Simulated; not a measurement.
# InSnTe2: equation of state with LDA

InSnTe2:

```xyz
4
Lattice="2.2324 1.2889 7.2283 -2.2324 1.2889 7.2283 0.0000 -2.5778 7.2283" Properties=species:S:1:pos:R:3 pbc="T T T"
Te    0.0000    0.0000    5.4403
Te    0.0000    0.0000   16.2447
Sn    0.0000    0.0000   10.8425
In    0.0000    0.0000    0.0000
```

The cell comes from a database or a generator and needn't be the stable form of this composition.

```json
{
 "Program": "unnamed code",
 "Task": "equation of state",
 "Functional": "LDA",
 "Potentials or basis": "built-in PAW",
 "Cutoff": "420 eV",
 "Density cutoff": "1680 eV",
 "k mesh": "7 × 7 × 7",
 "Occupations": "fermi-dirac, width 0.05 eV",
 "Spin": "no spin polarisation"
}
```

```
Equilibrium volume                        : 29.30 Å³/atom (rough: see the caveat)
Bulk modulus at fixed shape and positions : 52 GPa (rough)
```

Energy against volume, from the lowest point:
```csv
volume (Å³/atom),energy (meV/atom)
29.326,0.00
29.950,2.25
30.574,8.25
31.198,17.57
31.822,29.81
32.446,44.62
33.070,61.70
```

All runs of the series together: 22 s on 2 threads of Intel(R) Xeon(R) 6975P-C (Granite Rapids) (shared host).

Caveat: the minimum lies near or beyond the end of the volumes run; the cell was scaled at fixed shape and fractional positions, which overstates the stiffness of a crystal with free parameters, most of all of layers and chains. Spin-orbit coupling is left out, which matters for the levels of Te.
